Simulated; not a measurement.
# NbPdSe4: a closer look at a trial structure, part 3 of 4

This session takes a relaxed cell of NbPdSe4 and sets out to compute bands, density of states and charges, tighten the relaxation, test it by its phonons and repeat the electronic structure at other levels of theory.

DFT PBE, scalar-relativistic, plane waves, PAW. Earlier steps stand in the parts before.

## Step 4: Phonons on a q mesh

input.yaml

```yaml
crystal:
  lattice:
    - [3.604756691, 0.0, 0.0]
    - [-1.8023783455, 3.1218108688, 0.0]
    - [0.0, 0.0, 13.0733175758]
  atoms:
    - { symbol: Nb, position: [0.0, 0.0, 0.5] }
    - { symbol: Pd, position: [0.0, 0.0, 0.0] }
    - { symbol: Se, position: [0.3333333333, 0.6666666667, 0.8932114157] }
    - { symbol: Se, position: [0.3333333333, 0.6666666667, 0.3761930483] }
    - { symbol: Se, position: [0.6666666667, 0.3333333333, 0.6238069517] }
    - { symbol: Se, position: [0.6666666667, 0.3333333333, 0.1067885843] }
basis:
  ecutwfc: 420
kpoints:
  mp_grid: { grid: [12, 12, 4] }
hamiltonian:
  xc: pbe
scf:
  occupations: { method: fermi_dirac, width: 0.15 }
output:
  eigenvalues: true
phonons:
  method: dfpt
  eigenvectors: true
  qmesh: [2, 2, 1]
  temperatures: { t_max: 1000, t_step: 100 }
  qpath:
    path:
      - [[0.0, 0.0, 0.0], [0.5, 0.0, 0.0], [0.33333333, 0.33333333, 0.0], [0.0, 0.0, 0.0], [0.0, 0.0, 0.5], [0.5, 0.0, 0.5], [0.33333333, 0.33333333, 0.5], [0.0, 0.0, 0.5]]
      - [[0.5, 0.0, 0.5], [0.5, 0.0, 0.0]]
      - [[0.33333333, 0.33333333, 0.5], [0.33333333, 0.33333333, 0.0]]
    npoints: 8
```

Started as:

```sh
$ dft run input.yaml --threads 1 --pin off --max-ram 2560MiB --backend cpu --events-out ev --progress --plain --runs-dir out
```

What it wrote:

```text
Warning: RAYON_NUM_THREADS=1 ignored (pool sized by the plan → 1); use --threads N
band count auto-derived: 58 (N_el = 95.0; filled up to band 48; 57 by the electrons, moments and atoms)
Engine: dft, x86_64-unknown-linux-gnu
Pseudopotentials: kind: paw
Pseudopotential: Nb, paw, valence charge 13, recommended cutoff 420 eV (normal), Nb.paw
Pseudopotential: Pd, paw, valence charge 18, recommended cutoff 420 eV (normal), Pd.paw
Pseudopotential: Se, paw, valence charge 16, recommended cutoff 420 eV (normal), Se.paw
Functional definition: PBE
  parameter kappa = 0.804
  parameter beta = 0.06672455060314922
  exchange = pbe_x(kappa = kappa, mu = beta*pi^2/3)
  correlation = pbe_c(beta = beta)
Crystal: 6 atoms, lattice volume = 147.119 Å³
Basis set: ecut = 420 eV, 2839 PW (Γ), exchange–correlation on 50×50×180 points (8 copies of the dense FFT grid, shifted against one another)
Bands: 58, of which v1, the nominal top of the filled ones, is band 48 counted from 1 (47 counted from 0)
Symmetry: 12 space group operations
k-points: 69 of 576
Non-local potential: Nb, projectors of the file, l = 0: 3, l = 1: 2, l = 2: 2, l = 3: 1
Non-local potential: Pd, projectors of the file, l = 0: 2, l = 1: 2, l = 2: 2, l = 3: 1
Non-local potential: Se, projectors of the file, l = 0: 2, l = 1: 2, l = 2: 3, l = 3: 1
PAW form: soft (Blöchl's): semilocal exchange-correlation on the pseudo side does not see the compensation charge
PAW one-centre angular grid: Nb, 590 points (default); XC on 64 Gauss nodes
PAW one-centre angular grid: Pd, 590 points (default); XC on 64 Gauss nodes
PAW one-centre angular grid: Se, 590 points (default); XC on 64 Gauss nodes
Initial density: superposition of atomic densities (neutral atoms: chi_scale 0, normalization atom), corrected by the library's trained network
Initial wavefunctions: pseudopotential atomic-orbital guess
Functional: x = pbe(κ = 0.804, μ = 0.2195149727645171), c = pbe(β = 0.06672455060314922)
SCF iter   1: F=—  HF=-33404.693990 eV  |F-HF|=—  |Δ(HF+E_count)|=         —  Δρ=3.22e-3  dr2=3.15e-2  ethr=1.77e-3  ⟨swp⟩=6.3  Hψ=14585  notcnv=0
preconditioner: auto → LDOS  [metal: Δε(μ)=0.065 eV  Ē_g=8.764 eV  σ=0.150 eV  W_gap=0.11  n_scr=52 (ndim 8)  ℏωp=19.1 eV  f_vac=0.155  D(μ)=2.48/eV (n_scr^D=6)  β→1.0]
SCF iter   2: F=—  HF=-33404.698171 eV  |F-HF|=—  |Δ(HF+E_count)|=   4.18e-3  Δρ=3.37e-3  dr2=3.01e-2  ethr=3.32e-5  ⟨swp⟩=2.0  Hψ=5823  notcnv=0
SCF iter   3: F=—  HF=-33404.693612 eV  |F-HF|=—  |Δ(HF+E_count)|=   4.56e-3  Δρ=7.02e-4  dr2=1.36e-3  ethr=3.17e-5  ⟨swp⟩=2.0  Hψ=4973  notcnv=0
SCF iter   4: F=—  HF=-33404.693541 eV  |F-HF|=—  |Δ(HF+E_count)|=   7.18e-5  Δρ=9.99e-5  dr2=3.14e-5  ethr=1.43e-6  ⟨swp⟩=2.0  Hψ=4824  notcnv=0
SCF iter   5: F=—  HF=-33404.693535 eV  |F-HF|=—  |Δ(HF+E_count)|=   5.78e-6  Δρ=2.87e-5  dr2=1.40e-6  ethr=3.31e-8  ⟨swp⟩=2.0  Hψ=5122  notcnv=0
SCF iter   6: F=—  HF=-33404.693536 eV  |F-HF|=—  |Δ(HF+E_count)|=   9.81e-7  Δρ=9.49e-6  dr2=1.31e-7  ethr=1.47e-9  ⟨swp⟩=2.0  Hψ=5358  notcnv=0
SCF iter   7: F=—  HF=-33404.693536 eV  |F-HF|=—  |Δ(HF+E_count)|=   7.40e-8  Δρ=2.65e-6  dr2=1.08e-8  ethr=1.37e-10  ⟨swp⟩=2.0  Hψ=5114  notcnv=0
SCF iter   8: F=—  HF=-33404.693536 eV  |F-HF|=—  |Δ(HF+E_count)|=   5.52e-9  Δρ=5.34e-7  dr2=2.63e-10  ethr=1.13e-11  ⟨swp⟩=2.0  Hψ=5519  notcnv=0
SCF iter   9: F=—  HF=-33404.693536 eV  |F-HF|=—  |Δ(HF+E_count)|=  3.35e-10  Δρ=1.23e-7  dr2=2.47e-11  ethr=1.00e-12  ⟨swp⟩=2.0  Hψ=4927  notcnv=0
SCF iter  10: F=-33404.693536 eV  HF=-33404.693536 eV  |F-HF|=2.18e-11  |Δ(HF+E_count)|=  7.28e-12  Δρ=3.86e-8  dr2=1.32e-12  ethr=1.00e-12  ⟨swp⟩=5.7  Hψ=17544  notcnv=0
SCF 1 converged in 10 iterations: F = -33404.693536 eV  dr2 = 1.32e-12
phonons: the bands overlap, so this run is a metal and interpolates without the dipole-dipole term. If the crystal is really an insulator or semiconductor, its LO-TO splitting is missing
NSCF: frozen V_eff on 69 k-points
WARN: eigensolver did not converge (k=7): 1 band(s) unlocked after 20 sweeps at ethr=2.66e-12 eV (storage-precision floor; scheduled 1.00e-12 eV) (lowest unlocked band 57, counted from 0; max residual 4.78e-6 eV among the unlocked bands, 4.78e-6 eV over every band; other slots of this pass that fall short are told together in one closing line; warning suppressed until the next SCF loop or pass starts)
WARN: eigensolver did not converge in 2 slots of this pass, the one above among them; of largest residual over every band (k=7): 1 band(s) unlocked (lowest unlocked band 57, counted from 0; max residual 4.78e-6 eV among the unlocked bands, 4.78e-6 eV over every band); of lowest unlocked band (k=7): band 57
NSCF: frozen V_eff on 164 k-points
DFPT response loops at q = (0, 0, 0) (fractional): preconditioner auto → none (partly filled bands, converged f_vac=0.156); β = 0.50; Broyden in place of MSR1
the response loops of the zone centre start from zero, take more passes and end by a threshold: the memory limit or budget leaves too little room for the subspace of the ground state's own states beside the solves, or none could be made (phonons.method)
NSCF: frozen V_eff on 328 k-points
NSCF: frozen V_eff on 328 k-points
```

Run time: 31 min. Hardware: 1 thread of AMD EPYC 7R43 (Zen 3), shared host.

The run hit its time limit, so its numbers aren't used.

## Step 5: Phonons at the zone centre

input.yaml: that of step 4 with these lines changed.

```diff
@@ -25,9 +25 @@
   eigenvectors: true
-  qmesh: [2, 2, 1]
-  temperatures: { t_max: 1000, t_step: 100 }
-  qpath:
-    path:
-      - [[0.0, 0.0, 0.0], [0.5, 0.0, 0.0], [0.33333333, 0.33333333, 0.0], [0.0, 0.0, 0.0], [0.0, 0.0, 0.5], [0.5, 0.0, 0.5], [0.33333333, 0.33333333, 0.5], [0.0, 0.0, 0.5]]
-      - [[0.5, 0.0, 0.5], [0.5, 0.0, 0.0]]
-      - [[0.33333333, 0.33333333, 0.5], [0.33333333, 0.33333333, 0.0]]
-    npoints: 8
```

Started as:

```sh
$ dft run input.yaml --threads 1 --pin off --max-ram 2560MiB --backend cpu --events-out ev --progress --plain --runs-dir out
```

What it wrote:

```text
Warning: RAYON_NUM_THREADS=1 ignored (pool sized by the plan → 1); use --threads N
band count auto-derived: 58 (N_el = 95.0; filled up to band 48; 57 by the electrons, moments and atoms)
[... 10 set-up lines as earlier in the session ...]
Crystal: 6 atoms, lattice volume = 147.119 Å³
Basis set: ecut = 420 eV, 2839 PW (Γ), exchange–correlation on 50×50×180 points (8 copies of the dense FFT grid, shifted against one another)
Bands: 58, of which v1, the nominal top of the filled ones, is band 48 counted from 1 (47 counted from 0)
[... 1 set-up line as earlier in the session ...]
k-points: 164 of 576 (irreducible under 2 space group operations, time reversal used)
[... 10 set-up lines as earlier in the session ...]
SCF iter   1: F=—  HF=-33404.693992 eV  |F-HF|=—  |Δ(HF+E_count)|=         —  Δρ=3.22e-3  dr2=3.15e-2  ethr=1.77e-3  ⟨swp⟩=6.4  Hψ=34709  notcnv=0
preconditioner: auto → LDOS  [metal: Δε(μ)=0.065 eV  Ē_g=8.764 eV  σ=0.150 eV  W_gap=0.11  n_scr=52 (ndim 8)  ℏωp=19.1 eV  f_vac=0.155  D(μ)=2.48/eV (n_scr^D=6)  β→1.0]
SCF iter   2: F=—  HF=-33404.698174 eV  |F-HF|=—  |Δ(HF+E_count)|=   4.18e-3  Δρ=3.37e-3  dr2=3.01e-2  ethr=3.32e-5  ⟨swp⟩=2.0  Hψ=13867  notcnv=0
SCF iter   3: F=—  HF=-33404.693613 eV  |F-HF|=—  |Δ(HF+E_count)|=   4.56e-3  Δρ=7.02e-4  dr2=1.36e-3  ethr=3.17e-5  ⟨swp⟩=2.0  Hψ=11827  notcnv=0
SCF iter   4: F=—  HF=-33404.693540 eV  |F-HF|=—  |Δ(HF+E_count)|=   7.26e-5  Δρ=1.00e-4  dr2=3.16e-5  ethr=1.43e-6  ⟨swp⟩=2.0  Hψ=11524  notcnv=0
SCF iter   5: F=—  HF=-33404.693535 eV  |F-HF|=—  |Δ(HF+E_count)|=   4.67e-6  Δρ=2.88e-5  dr2=1.40e-6  ethr=3.32e-8  ⟨swp⟩=2.0  Hψ=12179  notcnv=0
SCF iter   6: F=—  HF=-33404.693536 eV  |F-HF|=—  |Δ(HF+E_count)|=   5.62e-7  Δρ=9.49e-6  dr2=1.30e-7  ethr=1.47e-9  ⟨swp⟩=2.0  Hψ=12733  notcnv=0
SCF iter   7: F=—  HF=-33404.693536 eV  |F-HF|=—  |Δ(HF+E_count)|=   7.41e-8  Δρ=2.66e-6  dr2=1.08e-8  ethr=1.37e-10  ⟨swp⟩=2.0  Hψ=12151  notcnv=0
SCF iter   8: F=—  HF=-33404.693536 eV  |F-HF|=—  |Δ(HF+E_count)|=   5.52e-9  Δρ=5.34e-7  dr2=2.62e-10  ethr=1.14e-11  ⟨swp⟩=2.0  Hψ=13101  notcnv=0
SCF iter   9: F=—  HF=-33404.693536 eV  |F-HF|=—  |Δ(HF+E_count)|=  3.35e-10  Δρ=1.23e-7  dr2=2.49e-11  ethr=1.00e-12  ⟨swp⟩=2.0  Hψ=11719  notcnv=0
SCF iter  10: F=-33404.693536 eV  HF=-33404.693536 eV  |F-HF|=7.28e-12  |Δ(HF+E_count)|=  7.28e-12  Δρ=3.85e-8  dr2=1.32e-12  ethr=1.00e-12  ⟨swp⟩=5.6  Hψ=41611  notcnv=0
SCF 1 converged in 10 iterations: F = -33404.693536 eV  dr2 = 1.32e-12
DFPT response loops at Γ: preconditioner auto → none (partly filled bands, converged f_vac=0.156); β = 0.50; Broyden in place of MSR1
the response loops of the zone centre start from zero, take more passes and end by a threshold: the memory limit or budget leaves too little room for the subspace of the ground state's own states beside the solves, or none could be made (phonons.method)
```

It took 10 min on 1 thread of AMD EPYC 7R43 (Zen 3), shared host.

It was stopped at the time limit.

[end of part 3 of 4]
